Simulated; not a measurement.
# Mg3Ti: magnetic order and moments

The task, for Mg3Ti: find which magnetic order is lowest.

Method: DFT PBE, scalar-relativistic, plane waves, PAW.

### Step 1. The system as given

The structure is orthorhombic, space group Pmm2 (No. 25). The conventional cell has a = 3.067 Å, b = 5.050 Å, c = 5.475 Å, α = 90.00°, β = 90.00°, γ = 90.00°. Mg (site symmetry mm2) has 8 Mg at 3.07 to 3.14 Å and 4 Ti at 3.12 to 3.15 Å as nearest neighbours. Mg (site symmetry mm2) has 8 Mg at 3.03 to 3.25 Å and 4 Ti at 3.07 Å as nearest neighbours. Mg (site symmetry mm2) has 10 Mg at 3.03 to 3.25 Å and 2 Ti at 3.08 Å as nearest neighbours. Around Ti (site symmetry mm2) lie 2 Ti at 3.07 Å and 10 Mg at 3.07 to 3.15 Å.

Coordinates:

```
Mg Ti
1.0
     3.06740    0.00000    0.00000
     0.00000    5.04957    0.00000
     0.00000    0.00000    5.47464
Mg Ti
3 1
Direct
  0.00000 0.00000 0.66375
  0.00000 0.50000 0.32300
  0.50000 0.50000 0.84596
  0.50000 0.00000 0.16729
```

The structure comes from the Materials Project (structure only); it is used as listed.

### Step 2. The base run, which the others are set against

Contents of input.yaml:

```yaml
crystal:
  lattice:
    - [3.067404, 0.0, 0.0]
    - [0.0, 5.049574, 0.0]
    - [0.0, 0.0, 5.474637]
  atoms:
    - { symbol: Mg, position: [0.0, 0.0, 0.663745] }
    - { symbol: Mg, position: [0.0, 0.5, 0.323003] }
    - { symbol: Mg, position: [0.5, 0.5, 0.845957] }
    - { symbol: Ti, position: [0.5, 0.0, 0.167295], spin: 1.25 }
basis:
  ecutwfc: 420
kpoints:
  mp_grid: { grid: [14, 8, 8] }
hamiltonian:
  xc: pbe
scf:
  occupations: { method: gaussian, width: 0.1 }
output:
  forces: true
  stress: true
  eigenvalues: true
  populations: true
magnetization:
  spin_polarized: true
```

Its results, from an earlier run: -2067.5938 eV/atom at zero smearing, pressure 0.01 GPa, largest force 0.061 eV/Å, no gap on the mesh, site moments Ti +1.11 μB, in 12 SCF cycles and 91 s.

### Step 3. Relaxation, start: no spin polarisation

input.yaml: that of step 2 with these lines changed.

```diff
@@ -9,3 +9,3 @@
     - { symbol: Mg, position: [0.5, 0.5, 0.845957] }
-    - { symbol: Ti, position: [0.5, 0.0, 0.167295], spin: 1.25 }
+    - { symbol: Ti, position: [0.5, 0.0, 0.167295] }
 basis:
@@ -18,2 +18,3 @@
   occupations: { method: gaussian, width: 0.1 }
+  lower_state_search: "off"
 output:
@@ -22,4 +23,6 @@
   eigenvalues: true
-  populations: true
-magnetization:
-  spin_polarized: true
+relax:
+  adjacent_minimum: "off"
+  f_tol: 0.01
+  max_steps: 60
+  cell: { stress_tol: 0.05 }
```

On the command line:

```sh
$ dft run input.yaml --threads 1 --pin off --max-ram 2560MiB --backend cpu --events-out ev --progress --plain --runs-dir out
```

What it wrote:

```text
Warning: RAYON_NUM_THREADS=1 ignored (pool sized by the plan → 1); use --threads N
Engine: dft, aarch64-unknown-linux-gnu
Pseudopotentials: kind: paw
Pseudopotential: Mg, paw, valence charge 10, recommended cutoff 420 eV (normal), Mg.paw
Pseudopotential: Ti, paw, valence charge 12, recommended cutoff 420 eV (normal), Ti.paw
Functional definition: PBE
  parameter kappa = 0.804
  parameter beta = 0.06672455060314922
  exchange = pbe_x(kappa = kappa, mu = beta*pi^2/3)
  correlation = pbe_c(beta = beta)
Crystal: 4 atoms, lattice volume = 84.797 Å³
Basis set: ecut = 420 eV, 1661 PW (Γ), exchange–correlation on 48×72×80 points (8 copies of the dense FFT grid, shifted against one another)
Bands: 26, of which v1, the nominal top of the filled ones, is band 21 counted from 1 (20 counted from 0)
Symmetry: 4 space group operations
Space group: Pmm2 (ITA 25), of the structure as read, at distance tolerance 4.4e-5 Å
k-points: 200 of 896 (time reversal used)
Non-local potential: Mg, projectors of the file, l = 0: 3, l = 1: 2, l = 2: 1
Non-local potential: Ti, projectors of the file, l = 0: 3, l = 1: 2, l = 2: 3, l = 3: 1
PAW form: soft (Blöchl's): semilocal exchange-correlation on the pseudo side does not see the compensation charge
PAW one-centre angular grid: Mg, 110 points (default); XC on 64 Gauss nodes
PAW one-centre angular grid: Ti, 590 points (default); XC on 64 Gauss nodes
Initial density: superposition of atomic densities (neutral atoms: chi_scale 0, normalization atom), corrected by the library's trained network
Initial wavefunctions: pseudopotential atomic-orbital guess
Functional: x = pbe(κ = 0.804, μ = 0.2195149727645171), c = pbe(β = 0.06672455060314922)
SCF iter   1: F=—  HF=-8270.313854 eV  |F-HF|=—  |Δ(HF+E_count)|=         —  Δρ=6.91e-3  dr2=8.77e-2  ethr=1.77e-3  ⟨swp⟩=5.2  Hψ=20774  notcnv=0
preconditioner: auto → Kerker (q_TF=auto, 2.427 Å⁻¹)  [metal: Δε(μ)=0.009 eV  Ē_g=3.545 eV  σ=0.100 eV  W_gap=0.05  n_scr=20 (ndim 8)  ℏωp=12.8 eV  f_vac=0.000  D(μ)=6.15/eV (n_scr^D=68)]
SCF iter   2: F=—  HF=-8270.306326 eV  |F-HF|=—  |Δ(HF+E_count)|=   7.53e-3  Δρ=3.10e-3  dr2=2.09e-2  ethr=2.09e-4  ⟨swp⟩=1.2  Hψ=6926  notcnv=0
SCF iter   3: F=—  HF=-8270.304311 eV  |F-HF|=—  |Δ(HF+E_count)|=   2.01e-3  Δρ=5.22e-4  dr2=5.75e-4  ethr=4.97e-5  ⟨swp⟩=1.8  Hψ=5558  notcnv=0
SCF iter   4: F=—  HF=-8270.304238 eV  |F-HF|=—  |Δ(HF+E_count)|=   7.37e-5  Δρ=2.25e-4  dr2=7.63e-5  ethr=1.37e-6  ⟨swp⟩=2.0  Hψ=5952  notcnv=0
SCF iter   5: F=—  HF=-8270.304186 eV  |F-HF|=—  |Δ(HF+E_count)|=   5.13e-5  Δρ=4.44e-5  dr2=3.55e-6  ethr=1.82e-7  ⟨swp⟩=2.0  Hψ=6657  notcnv=0
SCF iter   6: F=—  HF=-8270.304186 eV  |F-HF|=—  |Δ(HF+E_count)|=   7.89e-7  Δρ=1.24e-5  dr2=2.01e-7  ethr=8.44e-9  ⟨swp⟩=2.0  Hψ=6270  notcnv=0
SCF iter   7: F=-8270.304186 eV  HF=-8270.304186 eV  |F-HF|=1.73e-8  |Δ(HF+E_count)|=   4.54e-8  Δρ=4.40e-6  dr2=2.36e-8  ethr=2.38e-10  ⟨swp⟩=5.7  Hψ=18892  notcnv=0
SCF 1 converged in 7 iterations: F = -8270.304186 eV  dr2 = 2.36e-8
relax step   1: F+E_penalty+E_count = -8270.30418551 eV  Δ(F+E_penalty+E_count) = +0.000e0 eV  max|allowed force component| = 3.591e-2 eV/Å  Δτ_max = 0.0000 Å  P = -0.458 GPa  Ω = 84.797 Å³  (7 SCF iters, dr2 threshold 1.00e-7 eV, accepted)
Crystal: 4 atoms, lattice volume = 83.896 Å³
Basis set: ecut = 420 eV, 1633 PW (Γ), exchange–correlation on 48×72×80 points (8 copies of the dense FFT grid, shifted against one another)
Initial density: handed on by an earlier stage of this run
Initial wavefunctions: those handed on with the density
iter 1 solved again at ethr=1.53e-6 eV; its pass at ethr=3.10e-3 eV (dr2=6.41e-4 eV) is discarded
SCF iter   1: F=—  HF=-8270.312603 eV  |F-HF|=—  |Δ(HF+E_count)|=         —  Δρ=8.50e-4  dr2=6.33e-4  ethr=1.53e-6  ⟨swp⟩=2.0  Hψ=28570  notcnv=0
preconditioner: auto → Kerker (q_TF=auto, 2.431 Å⁻¹)  [metal: Δε(μ)=0.004 eV  Ē_g=3.530 eV  σ=0.100 eV  W_gap=0.02  n_scr=20 (ndim 8)  ℏωp=12.8 eV  f_vac=0.000  D(μ)=5.82/eV (n_scr^D=68)]
SCF iter   2: F=—  HF=-8270.312601 eV  |F-HF|=—  |Δ(HF+E_count)|=   1.91e-6  Δρ=5.36e-4  dr2=2.87e-4  ethr=1.51e-6  ⟨swp⟩=1.0  Hψ=5200  notcnv=0
SCF iter   3: F=—  HF=-8270.312554 eV  |F-HF|=—  |Δ(HF+E_count)|=   4.70e-5  Δρ=7.76e-5  dr2=6.63e-6  ethr=6.84e-7  ⟨swp⟩=1.9  Hψ=5849  notcnv=0
SCF iter   4: F=—  HF=-8270.312553 eV  |F-HF|=—  |Δ(HF+E_count)|=   1.37e-6  Δρ=2.47e-5  dr2=6.81e-7  ethr=1.58e-8  ⟨swp⟩=2.4  Hψ=7374  notcnv=0
iter 5 did not close the SCF: its close was put off for the readings that it lacked (scf_convergence_deferred on its scf_iter line)
SCF iter   5: F=-8270.312552 eV  HF=-8270.312552 eV  |F-HF|=1.63e-8  |Δ(HF+E_count)|=   1.56e-7  Δρ=4.57e-6  dr2=2.85e-8  ethr=1.62e-9  ⟨swp⟩=2.9  Hψ=9809  notcnv=0
SCF iter   6: F=-8270.312552 eV  HF=-8270.312552 eV  |F-HF|=1.96e-9  |Δ(HF+E_count)|=   4.19e-9  Δρ=1.33e-6  dr2=2.76e-9  ethr=6.78e-11  ⟨swp⟩=2.3  Hψ=17175  notcnv=0
SCF 2 converged in 6 iterations: F = -8270.312552 eV  dr2 = 2.76e-9
relax step   2: F+E_penalty+E_count = -8270.31255243 eV  Δ(F+E_penalty+E_count) = -8.367e-3 eV  max|allowed force component| = 2.197e-2 eV/Å  Δτ_max = 0.0198 Å  P = +0.090 GPa  Ω = 83.896 Å³  energy of the carried Pulay correction = +2.559e-5 eV  (6 SCF iters, dr2 threshold 4.00e-7 eV, accepted)
Crystal: 4 atoms, lattice volume = 83.873 Å³
Basis set: ecut = 420 eV, 1653 PW (Γ), exchange–correlation on 48×72×80 points (8 copies of the dense FFT grid, shifted against one another)
iter 1 solved again at ethr=1.93e-6 eV; its pass at ethr=3.10e-3 eV (dr2=8.12e-4 eV) is discarded
SCF iter   1: F=—  HF=-8270.315882 eV  |F-HF|=—  |Δ(HF+E_count)|=         —  Δρ=9.63e-4  dr2=7.76e-4  ethr=1.93e-6  ⟨swp⟩=2.1  Hψ=26349  notcnv=0
preconditioner: auto → Kerker (q_TF=auto, 2.431 Å⁻¹)  [metal: Δε(μ)=0.002 eV  Ē_g=3.538 eV  σ=0.100 eV  W_gap=0.01  n_scr=20 (ndim 8)  ℏωp=12.8 eV  f_vac=0.000  D(μ)=5.57/eV (n_scr^D=68)]
SCF iter   2: F=—  HF=-8270.315857 eV  |F-HF|=—  |Δ(HF+E_count)|=   2.48e-5  Δρ=5.46e-4  dr2=2.84e-4  ethr=1.85e-6  ⟨swp⟩=1.1  Hψ=5214  notcnv=0
SCF iter   3: F=—  HF=-8270.315806 eV  |F-HF|=—  |Δ(HF+E_count)|=   5.13e-5  Δρ=1.40e-4  dr2=2.30e-5  ethr=6.77e-7  ⟨swp⟩=1.9  Hψ=5678  notcnv=0
SCF iter   4: F=—  HF=-8270.315803 eV  |F-HF|=—  |Δ(HF+E_count)|=   3.44e-6  Δρ=3.77e-5  dr2=1.38e-6  ethr=5.49e-8  ⟨swp⟩=2.0  Hψ=6132  notcnv=0
iter 5 did not close the SCF: its close was put off for the readings that it lacked (scf_convergence_deferred on its scf_iter line)
SCF iter   5: F=-8270.315802 eV  HF=-8270.315803 eV  |F-HF|=4.18e-8  |Δ(HF+E_count)|=   2.49e-7  Δρ=9.53e-6  dr2=6.77e-8  ethr=3.29e-9  ⟨swp⟩=2.2  Hψ=7145  notcnv=0
SCF iter   6: F=-8270.315803 eV  HF=-8270.315803 eV  |F-HF|=6.40e-9  |Δ(HF+E_count)|=   1.31e-8  Δρ=3.07e-6  dr2=1.18e-8  ethr=1.61e-10  ⟨swp⟩=2.9  Hψ=17645  notcnv=0
SCF 3 converged in 6 iterations: F = -8270.315803 eV  dr2 = 1.18e-8
relax step   3: F+E_penalty+E_count = -8270.31580250 eV  Δ(F+E_penalty+E_count) = -3.250e-3 eV  max|allowed force component| = 7.217e-3 eV/Å  Δτ_max = 0.0173 Å  P = +0.076 GPa  Ω = 83.873 Å³  energy of the carried Pulay correction = +2.627e-5 eV  (6 SCF iters, dr2 threshold 4.00e-7 eV, accepted)
[... 11 lines left out ...]
relax step   4: F+E_penalty+E_count = -8270.31659336 eV  Δ(F+E_penalty+E_count) = -7.909e-4 eV  max|allowed force component| = 7.297e-2 eV/Å  Δτ_max = 0.0476 Å  P = +0.156 GPa  Ω = 83.686 Å³  energy of the carried Pulay correction = +3.160e-5 eV  (6 SCF iters, dr2 threshold 3.50e-7 eV, accepted)
[... 12 lines left out ...]
relax step   5: F+E_penalty+E_count = -8270.31487989 eV  Δ(F+E_penalty+E_count) = +1.713e-3 eV  max|allowed force component| = 1.521e-1 eV/Å  Δτ_max = 0.0462 Å  P = +0.030 GPa  Ω = 83.640 Å³  energy of the carried Pulay correction = +3.293e-5 eV  (6 SCF iters, dr2 threshold 4.00e-7 eV, rejected (line search))
[... 13 lines left out ...]
relax step   6: F+E_penalty+E_count = -8270.31885164 eV  Δ(F+E_penalty+E_count) = -2.258e-3 eV  max|allowed force component| = 1.116e-2 eV/Å  Δτ_max = 0.0196 Å  P = -0.014 GPa  Ω = 83.910 Å³  energy of the carried Pulay correction = +2.522e-5 eV  (9 SCF iters, accepted)
[... 11 lines left out ...]
relax step   7: F+E_penalty+E_count = -8270.31900575 eV  Δ(F+E_penalty+E_count) = -1.541e-4 eV  max|allowed force component| = 4.671e-3 eV/Å  Δτ_max = 0.0059 Å  P = +0.031 GPa  Ω = 83.818 Å³  energy of the carried Pulay correction = +2.783e-5 eV  (6 SCF iters, dr2 threshold 5.25e-8 eV, accepted)
[... 12 lines left out ...]
relax step   8: F+E_penalty+E_count = -8270.31903499 eV  Δ(F+E_penalty+E_count) = -2.924e-5 eV  max|allowed force component| = 2.811e-4 eV/Å  Δτ_max = 0.0009 Å  P = +0.001 GPa  Ω = 83.876 Å³  energy of the carried Pulay correction = +2.617e-5 eV  (6 SCF iters, dr2 threshold 1.66e-8 eV, accepted)
Basis set: ecut = 420 eV, 1635 PW (Γ), exchange–correlation on 40×72×80 points (8 copies of the dense FFT grid, shifted against one another)
Initial wavefunctions: pseudopotential atomic-orbital guess (no wavefunctions were taken with the density)
iter 1 solved again at ethr=1.87e-8 eV; its pass at ethr=3.10e-3 eV (dr2=7.84e-6 eV) is discarded
SCF iter   1: F=—  HF=-8270.318871 eV  |F-HF|=—  |Δ(HF+E_count)|=         —  Δρ=8.37e-5  dr2=1.48e-7  ethr=1.87e-8  ⟨swp⟩=4.6  Hψ=33829  notcnv=0
SCF iter   2: F=—  HF=-8270.318991 eV  |F-HF|=—  |Δ(HF+E_count)|=   1.20e-4  Δρ=4.25e-5  dr2=3.96e-8  ethr=3.52e-10  ⟨swp⟩=2.0  Hψ=9458  notcnv=0
SCF iter   3: F=—  HF=-8270.318996 eV  |F-HF|=—  |Δ(HF+E_count)|=   5.26e-6  Δρ=2.38e-6  dr2=9.69e-10  ethr=9.42e-11  ⟨swp⟩=2.0  Hψ=6251  notcnv=0
SCF iter   4: F=—  HF=-8270.318996 eV  |F-HF|=—  |Δ(HF+E_count)|=   1.17e-8  Δρ=4.61e-7  dr2=1.05e-10  ethr=2.31e-12  ⟨swp⟩=2.2  Hψ=7306  notcnv=0
iter 5 did not close the SCF: its close was put off for the readings that it lacked (scf_convergence_deferred on its scf_iter line)
SCF iter   5: F=-8270.318996 eV  HF=-8270.318996 eV  |F-HF|=9.09e-12  |Δ(HF+E_count)|=  1.22e-10  Δρ=1.68e-7  dr2=2.41e-11  ethr=1.00e-12  ⟨swp⟩=1.1  Hψ=5212  notcnv=0
iter 6 did not close the SCF: its close was put off for the readings that it lacked (scf_convergence_deferred on its scf_iter line)
SCF iter   6: F=-8270.318996 eV  HF=-8270.318996 eV  |F-HF|=1.82e-12  |Δ(HF+E_count)|=  3.64e-12  Δρ=2.49e-8  dr2=8.35e-13  ethr=1.00e-12  ⟨swp⟩=1.0  Hψ=5200  notcnv=0
iter 7 did not close the SCF: its close was put off for the readings that it lacked (scf_convergence_deferred on its scf_iter line)
SCF iter   7: F=-8270.318996 eV  HF=-8270.318996 eV  |F-HF|=3.64e-12  |Δ(HF+E_count)|=  1.82e-12  Δρ=1.05e-8  dr2=9.55e-14  ethr=1.00e-12  ⟨swp⟩=1.0  Hψ=5202  notcnv=0
iter 8 did not close the SCF: its close was put off for the readings that it lacked (scf_convergence_deferred on its scf_iter line)
SCF iter   8: F=-8270.318996 eV  HF=-8270.318996 eV  |F-HF|=0.00e0  |Δ(HF+E_count)|=  1.82e-12  Δρ=3.10e-9  dr2=9.12e-15  ethr=1.00e-12  ⟨swp⟩=1.0  Hψ=5200  notcnv=0
SCF iter   9: F=-8270.318996 eV  HF=-8270.318996 eV  |F-HF|=1.82e-12  |Δ(HF+E_count)|=  3.64e-12  Δρ=6.71e-10  dr2=2.87e-16  ethr=1.00e-12  ⟨swp⟩=2.1  Hψ=11831  notcnv=0
SCF 9 converged in 9 iterations: F = -8270.318996 eV  dr2 = 2.87e-16
relax step   9: F+E_penalty+E_count = -8270.31899638 eV  Δ(F+E_penalty+E_count) = +3.860e-5 eV  max|allowed force component| = 2.723e-4 eV/Å  Δτ_max = 0.0000 Å  P = +0.002 GPa  Ω = 83.876 Å³  stress off target by 4.67e-3 GPa  SCF on the basis re-selected at this cell (its energy is not comparable with the rows above)  (9 SCF iters)
basis re-selected at this cell: Δ(F+E_penalty+E_count) = +3.860e-5 eV, ΔP = +0.002 GPa vs the last step (what re-selecting the basis moved, of the pressure what is left beyond the Pulay correction that the steps carried, after the strain that the cell walked since its last selection, with what the two solves' SCF thresholds leave and, on support functions, any second-order correction that the steps lacked; it is no measure of the basis error at this ecutwfc). The dense FFT grid was sized anew with the basis: this SCF ran on 20×36×40 points, the steps before it on 24×36×40, so part of this shift can come from that change (see relax.cell in the input reference). This SCF's stress stands 4.67e-3 GPa from its target on what of the cell is left free (relax.cell.stress_tol is 5.00e-2 GPa) and its largest allowed force component is 2.72e-4 eV/Å (relax.f_tol is 1.00e-2 eV/Å): within both
SCF converged after 9 iterations
Free energy (F): -8270.318996 eV
Harris-Foulkes:  -8270.318996 eV  (|F-HF|=1.82e-12)
Internal energy: -8270.292496 eV  (E = F + TS)
E sigma→0 (E₀):  -8270.305746 eV
Entropy (-TS):   -0.026500 eV (-6.625 meV/atom)
Fermi energy:    7.284469 eV
--- Per-component energies (eV) ---
  E_band       = -1241.967561
  E_kinetic    = 495.432482
  E_local      = -5707.710537  (includes V_loc(G=0)·N_el)
  E_nonlocal   = 296.446449
  E_hartree    = 2079.369882
  E_xc         = -182.205625
  E_vxc        = -231.193694  (∫ρ·V_xc dr)
  E_paw        = -1924.328804  (= ΣΔE_a)
  E_vpaw       = -253.682141  (= ΣTr[D̂ρ^β])
  E_aug_tail   = 0.000114  (compensation charges beyond the density's cutoff)
  E_ewald      = -3327.296458
  E_smearing   = -0.026500  (= −TS)
  E_closure    = -0.000000  (closes the sum)
  Σ components = -8270.318996   (vs F -8270.318996, Δ=0.00e0)
--- Forces (eV/Å), atoms counted from 1 ---
  atom   1  Mg     0.00000000     0.00000000     0.00013580
  atom   2  Mg     0.00000000     0.00000000     0.00006381
  atom   3  Mg     0.00000000     0.00000000     0.00007303
  atom   4  Ti    -0.00000000     0.00000000    -0.00027218
  max |Σ_I F_I| component: 4.68e-7 eV/Å
--- Stress (GPa, compression-positive) ---
        0.004259       0.000000       0.000000
        0.000000      -0.002277       0.000000
        0.000000       0.000000       0.004667
  P = ⅓ Tr σ = 0.0022 GPa (0.022 kbar)
--- Band table (eV; the first three rows and the last of 200) ---
  k-point 0: bands = ["-68.4330", "-68.0785", "-68.0415", "-49.7599", "-35.1898", "-35.1858", "-35.1696", "-34.8526", "-34.8304", "-34.8169", "-34.7933", "-34.7824", "-34.7685", "-26.0878", "-26.0422", "-25.7696", "0.5087", "4.5819", "5.2929", "6.0360", "6.1889", "7.1046", "7.5544", "9.1510", "9.1985", "9.9436"]
  k-point 1: bands = ["-68.4330", "-68.0785", "-68.0415", "-49.7599", "-35.1897", "-35.1858", "-35.1696", "-34.8526", "-34.8304", "-34.8169", "-34.7933", "-34.7824", "-34.7685", "-26.0878", "-26.0422", "-25.7696", "0.5854", "3.9840", "5.6360", "6.1687", "6.2846", "7.1616", "7.6598", "9.1513", "9.1969", "9.8369"]
  k-point 2: bands = ["-68.4330", "-68.0785", "-68.0415", "-49.7599", "-35.1896", "-35.1858", "-35.1696", "-34.8526", "-34.8304", "-34.8171", "-34.7933", "-34.7824", "-34.7685", "-26.0878", "-26.0424", "-25.7696", "0.8138", "3.1512", "5.8873", "6.1257", "6.7189", "7.3044", "7.9329", "9.1520", "9.1931", "9.7487"]
  k-point 199: bands = ["-68.4305", "-68.0759", "-68.0390", "-49.7315", "-35.2210", "-35.1861", "-35.1660", "-34.8653", "-34.8499", "-34.8178", "-34.8121", "-34.7920", "-34.7642", "-26.0600", "-26.0332", "-26.0137", "5.5574", "5.8795", "6.4922", "6.7377", "6.8580", "6.9999", "7.4535", "7.6874", "8.1540", "9.3092"]
--- Relaxed structure (8 steps of the walk, 7 accepted, 1 SCFs on fresh bases) ---
  F+E_penalty+E_count = -8270.31899638 eV   max|allowed force component| = 2.723e-4 eV/Å   (the final SCF, on the basis selected at the relaxed cell)
  cell:  # Å, volume = 83.8763 Å³
    - [2.987185187443746, 0.0, 0.0]
    - [0.0, 4.993320893139938, 0.0]
    - [0.0, 0.0, 5.623250301356208]
  atoms:
    - { symbol: Mg, position: [0.0, 0.0, 0.653186166915209] }
    - { symbol: Mg, position: [0.0, 0.49999999999999994, 0.332523900149845] }
    - { symbol: Mg, position: [0.49999999999999994, 0.49999999999999994, 0.8564873781610949] }
    - { symbol: Ti, position: [0.49999999999999994, 0.0, 0.15780255477385066] }
```

It took 4.7 min on 1 thread of Arm Neoverse V2, shared host; peak memory 0.66 GiB.

Relaxation path:

```csv
step,energy from step 1 (eV/cell),largest force component (eV/Å),pressure (GPa),volume (Å³)
1,0.0000,0.0359,-0.46,84.80
2,-0.0084,0.0220,0.09,83.90
3,-0.0116,0.0072,0.08,83.87
4,-0.0124,0.0730,0.16,83.69
5,-0.0107,0.1521,0.03,83.64
6,-0.0147,0.0112,-0.01,83.91
7,-0.0148,0.0047,0.03,83.82
8,-0.0148,0.0003,0.00,83.88
9,-0.0148,0.0003,0.00,83.88
```

Step 1 is the start. Step 9 repeats the geometry before it on a plane-wave basis chosen anew for that cell, so its energy need not be comparable with the rows above. Step 5 was tried and not accepted.

|  | before | after | change |
| --- | --- | --- | --- |
| a (Å) | 3.067 | 2.987 | -2.6 % |
| b (Å) | 5.050 | 4.993 | -1.1 % |
| c (Å) | 5.475 | 5.623 | +2.7 % |
| volume (Å³/atom) | 21.20 | 20.97 | -1.1 % |
| shortest distance (Å) | 3.029 | 2.987 | -1.4 % |
| space group (0.01 Å) | Pmm2 | Pmm2 | same |

The run keeps the 4 symmetry operations of the start, so it could not have lowered the symmetry.

Result: -2067.5764 eV/atom at zero smearing, volume 20.97 Å³/atom and no gap on the mesh.

[end of part 1 of 2]
